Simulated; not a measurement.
# C2H9Al2GaS: one molecule under many settings

How do the results and run time of C2H9Al2GaS respond when the settings are drawn wide?

Computed with an electronic-structure code, Gaussian basis. Level: the settings change from run to run.

### 1 The molecule

The structure was relaxed beforehand with PBE0-D4 in a triple-zeta def2 set.

15 atoms, charge 0, spin multiplicity 1.

Atoms are counted from 1 here; the program's logs count them from 0.

Bond lengths: Al1–C2 1.969 Å, Al1–Ga3 2.674 Å, Al1–C4 2.201 Å, Al1–Al5 2.615 Å, Al1–H7 1.587 Å, Al1–H8 1.678 Å, C2–Ga3 1.962 Å, C2–H9 1.088 Å, C2–H10 1.097 Å, Ga3–C4 2.032 Å, Ga3–H11 1.557 Å, C4–Al5 2.102 Å, C4–S6 1.828 Å, C4–H12 1.107 Å, Al5–S6 2.605 Å, Al5–H8 1.893 Å, Al5–H13 1.580 Å, Al5–H14 1.582 Å and more. Angles: C2–Al1–Ga3 47.0°, C2–Al1–C4 87.9°, C2–Al1–Al5 128.2°, C2–Al1–H7 121.7°, C2–Al1–H8 122.2°, Ga3–Al1–C4 48.1°, Ga3–Al1–Al5 98.7°, Ga3–Al1–H7 107.8°, Ga3–Al1–H8 131.7°, C4–Al1–Al5 50.9°, C4–Al1–H7 111.1°, C4–Al1–H8 91.7°, Al5–Al1–H7 103.8°, Al5–Al1–H8 46.3°, H7–Al1–H8 112.1°, Al1–C2–Ga3 85.7°, Al1–C2–H9 122.8°, Al1–C2–H10 110.0° and more.

### 2 BLYP/aug-cc-pVTZ

Options: multiplicity 3, D3(BJ) with three-body dispersion, the search for lower states set to off.

Input file in.yaml:

```yaml
crystal:
  periodic: [false, false, false]
  atoms:
    - {symbol: Al, position_ang: [0.255275, -1.228605, -0.420575]}
    - {symbol: C, position_ang: [1.829520, -1.155733, 0.760400]}
    - {symbol: Ga, position_ang: [0.748175, 0.036032, 1.883679]}
    - {symbol: C, position_ang: [-0.272548, 0.785148, 0.294370]}
    - {symbol: Al, position_ang: [-0.884466, 0.736038, -1.716373]}
    - {symbol: S, position_ang: [-1.770326, 1.815427, 0.482431]}
    - {symbol: H, position_ang: [-0.929456, -2.253373, -0.167137]}
    - {symbol: H, position_ang: [0.307246, -0.704883, -2.014267]}
    - {symbol: H, position_ang: [2.277981, -2.043497, 1.201388]}
    - {symbol: H, position_ang: [2.616263, -0.545326, 0.299219]}
    - {symbol: H, position_ang: [0.397685, 0.355101, 3.367190]}
    - {symbol: H, position_ang: [0.501033, 1.513010, -0.016031]}
    - {symbol: H, position_ang: [-0.198373, 1.919809, -2.507093]}
    - {symbol: H, position_ang: [-2.223961, -0.039652, -2.043445]}
    - {symbol: H, position_ang: [-2.654047, 0.810515, 0.596247]}
basis:
  gaussian: {orbitals: aug-cc-pVTZ}
magnetization: {spin_polarized: true, initial_magnetization: 2}
hamiltonian: {xc: {name: BLYP}, dispersion: d3bjatm}
scf: {lower_state_search: off}
output: {forces: true}
```

Command:

```console
dft run in.yaml --threads 2 --pin off --events-out ev --progress --plain --max-ram 32768MiB --backend cuda --devices 0, --max-vram 18GiB
```

Standard output:

```text
Functional definition: BLYP
  name "BLYP"
  cite "Becke, Phys. Rev. A 38, 3098 (1988) doi:10.1103/PhysRevA.38.3098"
  cite "Lee, Yang & Parr, Phys. Rev. B 37, 785 (1988) doi:10.1103/PhysRevB.37.785"
  parameter beta = 0.0042
  parameter a = 0.04918
  parameter b = 0.132
  parameter c = 0.2533
  parameter d = 0.349
  exchange = b88_x(beta = beta)
  correlation = lyp_c(a = a, b = b, c = c, d = d)
these checks for a lower state are left out or cut short: stability, starts, cluster_reference, orbital_swaps, neighbouring_geometries, increment
2448 factors; their error is unknown
mean field evaluation 1: about -78593.1448 eV, gradient 8.4e1 eV
mean field evaluation 2: about -78356.2701 eV, gradient 1.7e2 eV
mean field evaluation 4: about -78605.2521 eV, gradient 5.3e1 eV
mean field evaluation 8: about -78626.4331 eV, gradient 7.6e0 eV
mean field evaluation 16: about -78626.7937 eV, gradient 4.2e0 eV
mean field -78626.90179986 eV, -2889.4853459168 hartree, gradient 3.1e-6 eV, S^2 2.003880; 0 other end points of the search recorded, 0 dependent functions left out
the calculation of the forces begins
reference -78626.90236048 eV, -2889.4853665190 hartree; 48, 46 occupied and 460, 462 virtual orbitals, 2448 factors
Total energy: -78627.97334076 eV, -2889.5247243185 hartree
Atom 0 at     0.255275    -1.228605    -0.420575 Å, force    -0.133595    -0.941017     0.732331 eV/Å
Atom 1 at     1.829520    -1.155733     0.760400 Å, force     0.626062    -0.323104    -1.564487 eV/Å
Atom 2 at     0.748175     0.036032     1.883679 Å, force     0.333940     0.365073     2.580106 eV/Å
Atom 3 at    -0.272548     0.785148     0.294370 Å, force    -0.467346     1.107534    -1.484258 eV/Å
Atom 4 at    -0.884466     0.736038    -1.716373 Å, force     0.176691    -0.465758    -1.356746 eV/Å
Atom 5 at    -1.770326     1.815427     0.482431 Å, force     0.735424     0.093444     0.431322 eV/Å
Atom 6 at    -0.929456    -2.253373    -0.167137 Å, force     0.028205     0.006166    -0.156997 eV/Å
Atom 7 at     0.307246    -0.704883    -2.014267 Å, force    -0.338895     0.451484    -0.143428 eV/Å
Atom 8 at     2.277981    -2.043497     1.201388 Å, force    -0.093445    -0.055551     0.350678 eV/Å
Atom 9 at     2.616263    -0.545326     0.299219 Å, force     0.135672    -0.119274     0.149580 eV/Å
Atom 10 at     0.397685     0.355101     3.367190 Å, force    -0.211547    -0.112944    -0.146416 eV/Å
Atom 11 at     0.501033     1.513010    -0.016031 Å, force    -0.256707     0.230478     0.332755 eV/Å
Atom 12 at    -0.198373     1.919809    -2.507093 Å, force    -0.051633     0.046071     0.082684 eV/Å
Atom 13 at    -2.223961    -0.039652    -2.043445 Å, force    -0.064613     0.120361     0.039919 eV/Å
Atom 14 at    -2.654047     0.810515     0.596247 Å, force    -0.418213    -0.402963     0.152957 eV/Å
Dipole moment:    -0.130585     0.258619    -0.265417 e Å
Checks for a lower state left out: stability, starts, cluster_reference, orbital_swaps, neighbouring_geometries, increment
```

It took 13 s on 1 × H100 (card shared with other runs) with 2 threads of AMD EPYC 7R13, shared host; peak host memory 1.1 GiB.

Largest force 2.627 eV/Å, dipole 1.89 D, ⟨S²⟩ 2.004.

### 3 B2GP-PLYP/def2-TZVP

Set apart from the defaults: a grid of angular degree 23, the search for lower states set to light.

in.yaml, as its differences from that of step 2:

```diff
@@ -19,6 +19,5 @@
 basis:
-  gaussian: {orbitals: aug-cc-pVTZ}
-magnetization: {spin_polarized: true, initial_magnetization: 2}
-hamiltonian: {xc: {name: BLYP}, dispersion: d3bjatm}
-scf: {lower_state_search: off}
+  gaussian: {orbitals: def2-TZVP, final_grid: {core_spheres: 8, valence_spheres: 7, degree: 23}}
+hamiltonian: {xc: {name: B2GP-PLYP}}
+scf: {lower_state_search: light}
 output: {forces: true}
```

Same command.

Standard output:

```text
Functional definition: B2GP-PLYP
  name "B2GP-PLYP"
  cite "Karton, Tarnopolsky, Lamère, Schatz & Martin, J. Phys. Chem. A 112, 12868 (2008) doi:10.1021/jp801805p"
  cite "Becke, Phys. Rev. A 38, 3098 (1988) doi:10.1103/PhysRevA.38.3098"
  cite "Lee, Yang & Parr, Phys. Rev. B 37, 785 (1988) doi:10.1103/PhysRevB.37.785"
  parameter a = 0.65
  parameter c = 0.36
  exchange = (1 - a)*b88_x + a*exact_x
  correlation = (1 - c)*lyp_c + c*(mp2_os + mp2_ss)
1834 factors; integrals over basis functions are off by at most 1.1e-3 eV
mean field evaluation 1: about -78581.7022 eV, gradient 5.4e1 eV
mean field evaluation 2: about -78581.9180 eV, gradient 5.4e1 eV
mean field evaluation 4: about -78588.6786 eV, gradient 4.9e0 eV
mean field evaluation 8: about -78588.7494 eV, gradient 5.2e-1 eV
mean field evaluation 16: about -78588.7501 eV, gradient 4.8e-4 eV
mean field -78588.75014733 eV, -2888.0832985464 hartree, gradient 5.7e-6 eV, S^2 0.000000; 0 other end points of the search recorded, 0 dependent functions left out
26 core orbitals not correlated: weight in the atoms' cores, before any rotation towards them, 1.000 or more for the frozen orbitals, at most 0.000 for the correlated occupied ones
reference -78588.75032950 eV, -2888.0833052409 hartree; 21, 21 occupied and 228, 228 virtual orbitals, 1834 factors
second order -29.09748248 eV of doubles, -0.00000000 eV of singles
the calculation of the forces begins
Total energy: -78599.22542319 eV, -2888.4682578339 hartree
Atom 0 at     0.255275    -1.228605    -0.420575 Å, force    -0.037605    -0.177920    -0.108406 eV/Å
Atom 1 at     1.829520    -1.155733     0.760400 Å, force     0.117258    -0.061421    -0.025321 eV/Å
Atom 2 at     0.748175     0.036032     1.883679 Å, force    -0.012328     0.064169     0.195164 eV/Å
Atom 3 at    -0.272548     0.785148     0.294370 Å, force     0.178391    -0.022337    -0.104553 eV/Å
Atom 4 at    -0.884466     0.736038    -1.716373 Å, force    -0.028573     0.040982    -0.256340 eV/Å
Atom 5 at    -1.770326     1.815427     0.482431 Å, force    -0.274858     0.041340     0.124633 eV/Å
Atom 6 at    -0.929456    -2.253373    -0.167137 Å, force     0.107422     0.072158    -0.015812 eV/Å
Atom 7 at     0.307246    -0.704883    -2.014267 Å, force    -0.052104    -0.001434     0.147607 eV/Å
Atom 8 at     2.277981    -2.043497     1.201388 Å, force    -0.030456     0.079717    -0.035296 eV/Å
Atom 9 at     2.616263    -0.545326     0.299219 Å, force    -0.058159    -0.051054     0.042648 eV/Å
Atom 10 at     0.397685     0.355101     3.367190 Å, force     0.022693    -0.017549    -0.074311 eV/Å
Atom 11 at     0.501033     1.513010    -0.016031 Å, force    -0.056956    -0.062824     0.039488 eV/Å
Atom 12 at    -0.198373     1.919809    -2.507093 Å, force    -0.075666    -0.104809     0.058388 eV/Å
Atom 13 at    -2.223961    -0.039652    -2.043445 Å, force     0.121409     0.090357     0.013354 eV/Å
Atom 14 at    -2.654047     0.810515     0.596247 Å, force     0.079531     0.110627    -0.001244 eV/Å
Dipole moment:     0.313330     0.055155     0.435835 e Å
```

Wall time 15 s (1 × H100 (card shared with other runs) with 2 threads of AMD EPYC 7R13, shared host); peak host memory 1.6 GiB.

Largest force 0.305 eV/Å, dipole 2.59 D.

### 4 B3LYP5/cc-pVTZ

This run has charge -1, multiplicity 2, a point charge of 2.00 e beside it.

in.yaml, as its differences from that of step 3:

```diff
@@ -19,5 +19,5 @@
 basis:
-  gaussian: {orbitals: def2-TZVP, final_grid: {core_spheres: 8, valence_spheres: 7, degree: 23}}
-hamiltonian: {xc: {name: B2GP-PLYP}}
-scf: {lower_state_search: light}
-output: {forces: true}
+  gaussian: {orbitals: cc-pVTZ, point_charges: [{charge: 2.00, position_ang: [5.970, -0.191, 0.772]}]}
+total_charge: -1
+magnetization: {spin_polarized: true, initial_magnetization: 1}
+hamiltonian: {xc: {name: B3LYP5}}
```

Launched as before.

Standard output:

```text
Functional definition: B3LYP5
  name "B3LYP5"
  cite "Stephens, Devlin, Chabalowski & Frisch, J. Phys. Chem. 98, 11623 (1994) doi:10.1021/j100096a001"
  cite "Becke, Phys. Rev. A 38, 3098 (1988) doi:10.1103/PhysRevA.38.3098"
  cite "Lee, Yang & Parr, Phys. Rev. B 37, 785 (1988) doi:10.1103/PhysRevB.37.785"
  cite "Vosko, Wilk & Nusair, Can. J. Phys. 58, 1200 (1980) doi:10.1139/p80-159"
  parameter a0 = 0.2
  parameter ax = 0.72
  parameter ac = 0.81
  exchange = (1 - a0 - ax)*slater_x + ax*b88_x + a0*exact_x
  correlation = (1 - ac)*vwn5_c + ac*lyp_c
2114 factors; their error is unknown
mean field evaluation 1: about -78615.9845 eV, gradient 5.3e1 eV
mean field evaluation 2: about -78566.6468 eV, gradient 9.4e1 eV
mean field evaluation 4: about -78628.9867 eV, gradient 1.0e1 eV
mean field evaluation 8: about -78629.5420 eV, gradient 3.4e-1 eV
mean field evaluation 16: about -78629.7248 eV, gradient 4.1e-3 eV
mean field evaluation 32: about -78629.6462 eV, gradient 1.6e0 eV
mean field -78629.72477704 eV, -2889.5890884144 hartree, gradient 1.7e-5 eV, S^2 0.751279; 3 other end points of the search recorded, 0 dependent functions left out
reference -78629.72513244 eV, -2889.5891014754 hartree; 48, 47 occupied and 283, 284 virtual orbitals, 2114 factors
Total energy: -78629.72513244 eV, -2889.5891014754 hartree
```

It took 11 s on 1 × H100 (card shared with other runs) with 2 threads of AMD EPYC 7R13, shared host; peak host memory 0.96 GiB.

⟨S²⟩ 0.751.

### 5 MP2/aug-pcseg-2

This run has finite nuclei, correlated electrons set to outside_noble_gas.

in.yaml, as its differences from that of step 4:

```diff
@@ -19,5 +19,5 @@
 basis:
-  gaussian: {orbitals: cc-pVTZ, point_charges: [{charge: 2.00, position_ang: [5.970, -0.191, 0.772]}]}
-total_charge: -1
-magnetization: {spin_polarized: true, initial_magnetization: 1}
-hamiltonian: {xc: {name: B3LYP5}}
+  gaussian: {orbitals: aug-pcseg-2, nuclear_model: gaussian}
+hamiltonian: {xc: {name: HF}}
+correlation: {method: mp2, electrons: outside_noble_gas}
+output: {forces: true}
```

Launched as before.

Standard output:

```text
Functional definition: HF
  name "HF"
  cite "Fock, Z. Phys. 61, 126 (1930) doi:10.1007/BF01340294"
  parent pbe
  exchange = exact_x
  correlation = 0
3101 factors; integrals over basis functions are off by at most 1.1e-3 eV
mean field evaluation 1: about -78514.1358 eV, gradient 4.8e1 eV
mean field evaluation 2: about -78514.4179 eV, gradient 4.8e1 eV
mean field evaluation 4: about -78521.1348 eV, gradient 5.0e0 eV
mean field evaluation 8: about -78521.2616 eV, gradient 1.1e-1 eV
mean field -78521.26167068 eV, -2885.6031427748 hartree, gradient 2.4e-6 eV, S^2 0.000000; 0 other end points of the search recorded, 0 dependent functions left out
31 core orbitals not correlated: weight in the atoms' cores, before any rotation towards them, 0.993 or more for the frozen orbitals, at most 0.005 for the correlated occupied ones
reference -78521.26167068 eV, -2885.6031427748 hartree; 16, 16 occupied and 461, 461 virtual orbitals, 3101 factors
second order -21.44437794 eV of doubles, -0.00000000 eV of singles
the calculation of the forces begins
mean field evaluation 16: about -78521.2617 eV, gradient 2.4e-6 eV
Total energy: -78542.70604862 eV, -2886.3912091285 hartree
Atom 0 at     0.255275    -1.228605    -0.420575 Å, force    -0.027775    -0.213108    -0.195312 eV/Å
Atom 1 at     1.829520    -1.155733     0.760400 Å, force     0.268378    -0.214862    -0.142303 eV/Å
Atom 2 at     0.748175     0.036032     1.883679 Å, force    -0.001788     0.162807     0.420328 eV/Å
Atom 3 at    -0.272548     0.785148     0.294370 Å, force     0.007833    -0.049864    -0.314389 eV/Å
Atom 4 at    -0.884466     0.736038    -1.716373 Å, force     0.003453     0.057396    -0.279849 eV/Å
Atom 5 at    -1.770326     1.815427     0.482431 Å, force    -0.281930     0.014684     0.114488 eV/Å
Atom 6 at    -0.929456    -2.253373    -0.167137 Å, force     0.087288     0.079320     0.002418 eV/Å
Atom 7 at     0.307246    -0.704883    -2.014267 Å, force    -0.082371     0.036053     0.159952 eV/Å
Atom 8 at     2.277981    -2.043497     1.201388 Å, force    -0.019139     0.068922    -0.058141 eV/Å
Atom 9 at     2.616263    -0.545326     0.299219 Å, force    -0.063543    -0.048882     0.033530 eV/Å
Atom 10 at     0.397685     0.355101     3.367190 Å, force    -0.019807     0.030083     0.158667 eV/Å
Atom 11 at     0.501033     1.513010    -0.016031 Å, force    -0.051940    -0.052227     0.014425 eV/Å
Atom 12 at    -0.198373     1.919809    -2.507093 Å, force    -0.071205    -0.083529     0.067686 eV/Å
Atom 13 at    -2.223961    -0.039652    -2.043445 Å, force     0.107042     0.077025     0.041827 eV/Å
Atom 14 at    -2.654047     0.810515     0.596247 Å, force     0.145505     0.136181    -0.023327 eV/Å
Dipole moment:     0.317804     0.061918     0.443130 e Å
```

Run time: 15 s. Hardware: 1 × H100 (card shared with other runs) with 2 threads of AMD EPYC 7R13, shared host; peak host memory 2 GiB.

Largest force 0.451 eV/Å, dipole 2.64 D.

### 6 r2SCAN/cc-pVTZ

This run has a grid of angular degree 23, the search for lower states set to full.

in.yaml, as its differences from that of step 5:

```diff
@@ -19,5 +19,4 @@
 basis:
-  gaussian: {orbitals: aug-pcseg-2, nuclear_model: gaussian}
-hamiltonian: {xc: {name: HF}}
-correlation: {method: mp2, electrons: outside_noble_gas}
-output: {forces: true}
+  gaussian: {orbitals: cc-pVTZ, final_grid: {core_spheres: 8, valence_spheres: 7, degree: 23}}
+hamiltonian: {xc: {name: r2SCAN}}
+scf: {lower_state_search: full}
```

Launched as before.

Standard output:

```text
Functional definition: r2SCAN
  name "r2SCAN"
  cite "Furness, Kaplan, Ning, Perdew & Sun, J. Phys. Chem. Lett. 11, 8208 (2020) doi:10.1021/acs.jpclett.0c02405"
  cite "Furness, Kaplan, Ning, Perdew & Sun, J. Phys. Chem. Lett. 11, 9248 (2020) doi:10.1021/acs.jpclett.0c03077"
  parent r2scan
  parameter k0 = 0.174
  parameter k1 = 0.065
  parameter a1 = 4.9479
  exchange = r2scan_x(k0 = k0, k1 = k1, a1 = a1)
  correlation = r2scan_c
2045 factors; their error is unknown
mean field evaluation 1: about -78610.0192 eV, gradient 8.5e1 eV
mean field evaluation 2: about -78556.6071 eV, gradient 1.5e2 eV
mean field evaluation 4: about -78626.2729 eV, gradient 1.1e1 eV
mean field evaluation 8: about -78626.6431 eV, gradient 1.7e-1 eV
mean field evaluation 16: about -78626.6031 eV, gradient 5.5e-4 eV
mean field -78626.60313258 eV, -2889.4743700964 hartree, gradient 5.9e-5 eV, S^2 0.000000; 0 other end points of the search recorded, 0 dependent functions left out
reference -78626.60315386 eV, -2889.4743708787 hartree; 47, 47 occupied and 284, 284 virtual orbitals, 2045 factors
Total energy: -78626.60315386 eV, -2889.4743708787 hartree
```

Wall time 5.5 s (1 × H100 (card shared with other runs) with 2 threads of AMD EPYC 7R13, shared host); peak host memory 0.84 GiB.

### 7 SPW92/6-31G*

Options: atoms shaken by 0.03 Å, finite nuclei.

Input file in.yaml:

```yaml
crystal:
  periodic: [false, false, false]
  atoms:
    - {symbol: Al, position_ang: [0.244308, -1.261600, -0.380197]}
    - {symbol: C, position_ang: [1.840290, -1.111897, 0.803808]}
    - {symbol: Ga, position_ang: [0.762515, 0.025014, 1.867141]}
    - {symbol: C, position_ang: [-0.221761, 0.784998, 0.309085]}
    - {symbol: Al, position_ang: [-0.880871, 0.733107, -1.687358]}
    - {symbol: S, position_ang: [-1.727638, 1.837969, 0.495110]}
    - {symbol: H, position_ang: [-0.919075, -2.226412, -0.217042]}
    - {symbol: H, position_ang: [0.267473, -0.685279, -2.025804]}
    - {symbol: H, position_ang: [2.271905, -2.035585, 1.238726]}
    - {symbol: H, position_ang: [2.702488, -0.544756, 0.324679]}
    - {symbol: H, position_ang: [0.405445, 0.381374, 3.363914]}
    - {symbol: H, position_ang: [0.457453, 1.538856, -0.009262]}
    - {symbol: H, position_ang: [-0.219935, 1.929405, -2.537476]}
    - {symbol: H, position_ang: [-2.226184, -0.011364, -2.051556]}
    - {symbol: H, position_ang: [-2.591905, 0.869441, 0.642719]}
basis:
  gaussian: {orbitals: "6-31G*", nuclear_model: gaussian}
hamiltonian: {xc: {name: SPW92}}
output: {forces: true}
```

Command:

```console
dft run in.yaml --threads 2 --pin off --events-out ev --progress --plain --max-ram 32768MiB --backend cpu
```

Standard output:

```text
Functional definition: SPW92
  name "SPW92"
  cite "Dirac, Proc. Camb. Phil. Soc. 26, 376 (1930) doi:10.1017/S0305004100016108"
  cite "Slater, Phys. Rev. 81, 385 (1951) doi:10.1103/PhysRev.81.385"
  cite "Perdew & Wang, Phys. Rev. B 45, 13244 (1992) doi:10.1103/PhysRevB.45.13244"
  exchange = slater_x
  correlation = pw_c
1748 factors; their error is unknown
mean field evaluation 1: about -78403.0772 eV, gradient 8.7e1 eV
mean field evaluation 2: about -78342.2846 eV, gradient 1.6e2 eV
mean field evaluation 4: about -78419.3126 eV, gradient 1.4e1 eV
mean field evaluation 8: about -78419.8522 eV, gradient 1.5e-1 eV
mean field evaluation 16: about -78419.7939 eV, gradient 1.7e-3 eV
mean field -78419.79388584 eV, -2881.8742704594 hartree, gradient 3.9e-5 eV, S^2 0.000000; 0 other end points of the search recorded, 0 dependent functions left out
the calculation of the forces begins
reference -78419.79395118 eV, -2881.8742728603 hartree; 47, 47 occupied and 93, 93 virtual orbitals, 1748 factors
Total energy: -78419.79395118 eV, -2881.8742728603 hartree
Atom 0 at     0.244308    -1.261600    -0.380197 Å, force     1.103981     1.211873    -0.693888 eV/Å
Atom 1 at     1.840290    -1.111897     0.803808 Å, force     1.003090    -0.686099    -0.710392 eV/Å
Atom 2 at     0.762515     0.025014     1.867141 Å, force    -0.193537     0.777544     0.740959 eV/Å
Atom 3 at    -0.221761     0.784998     0.309085 Å, force    -1.675173    -0.907913     0.388559 eV/Å
Atom 4 at    -0.880871     0.733107    -1.687358 Å, force     0.190862     0.223754    -0.103025 eV/Å
Atom 5 at    -1.727638     1.837969     0.495110 Å, force     0.878343     1.035938    -0.116141 eV/Å
Atom 6 at    -0.919075    -2.226412    -0.217042 Å, force    -0.864915    -0.739877     0.232087 eV/Å
Atom 7 at     0.267473    -0.685279    -2.025804 Å, force     0.134825    -0.223835     0.270997 eV/Å
Atom 8 at     2.271905    -2.035585     1.238726 Å, force    -0.086711     0.166342     0.037227 eV/Å
Atom 9 at     2.702488    -0.544756     0.324679 Å, force    -0.820426    -0.265160     0.260892 eV/Å
Atom 10 at     0.405445     0.381374     3.363914 Å, force     0.000333    -0.137222    -0.218090 eV/Å
Atom 11 at     0.457453     1.538856    -0.009262 Å, force     1.617098     0.989739    -0.555863 eV/Å
Atom 12 at    -0.219935     1.929405    -2.537476 Å, force     0.020703    -0.099693     0.184012 eV/Å
Atom 13 at    -2.226184    -0.011364    -2.051556 Å, force    -0.223422    -0.157918     0.080067 eV/Å
Atom 14 at    -2.591905     0.869441     0.642719 Å, force    -1.085051    -1.187474     0.202599 eV/Å
Dipole moment:     0.285554    -0.083638     0.444275 e Å
```

Run time: 2.3 s. Hardware: 2 threads of AMD EPYC 7R13, shared host; peak memory 0.26 GiB.

Largest force 1.976 eV/Å, dipole 2.57 D.

[end of part 1 of 2]
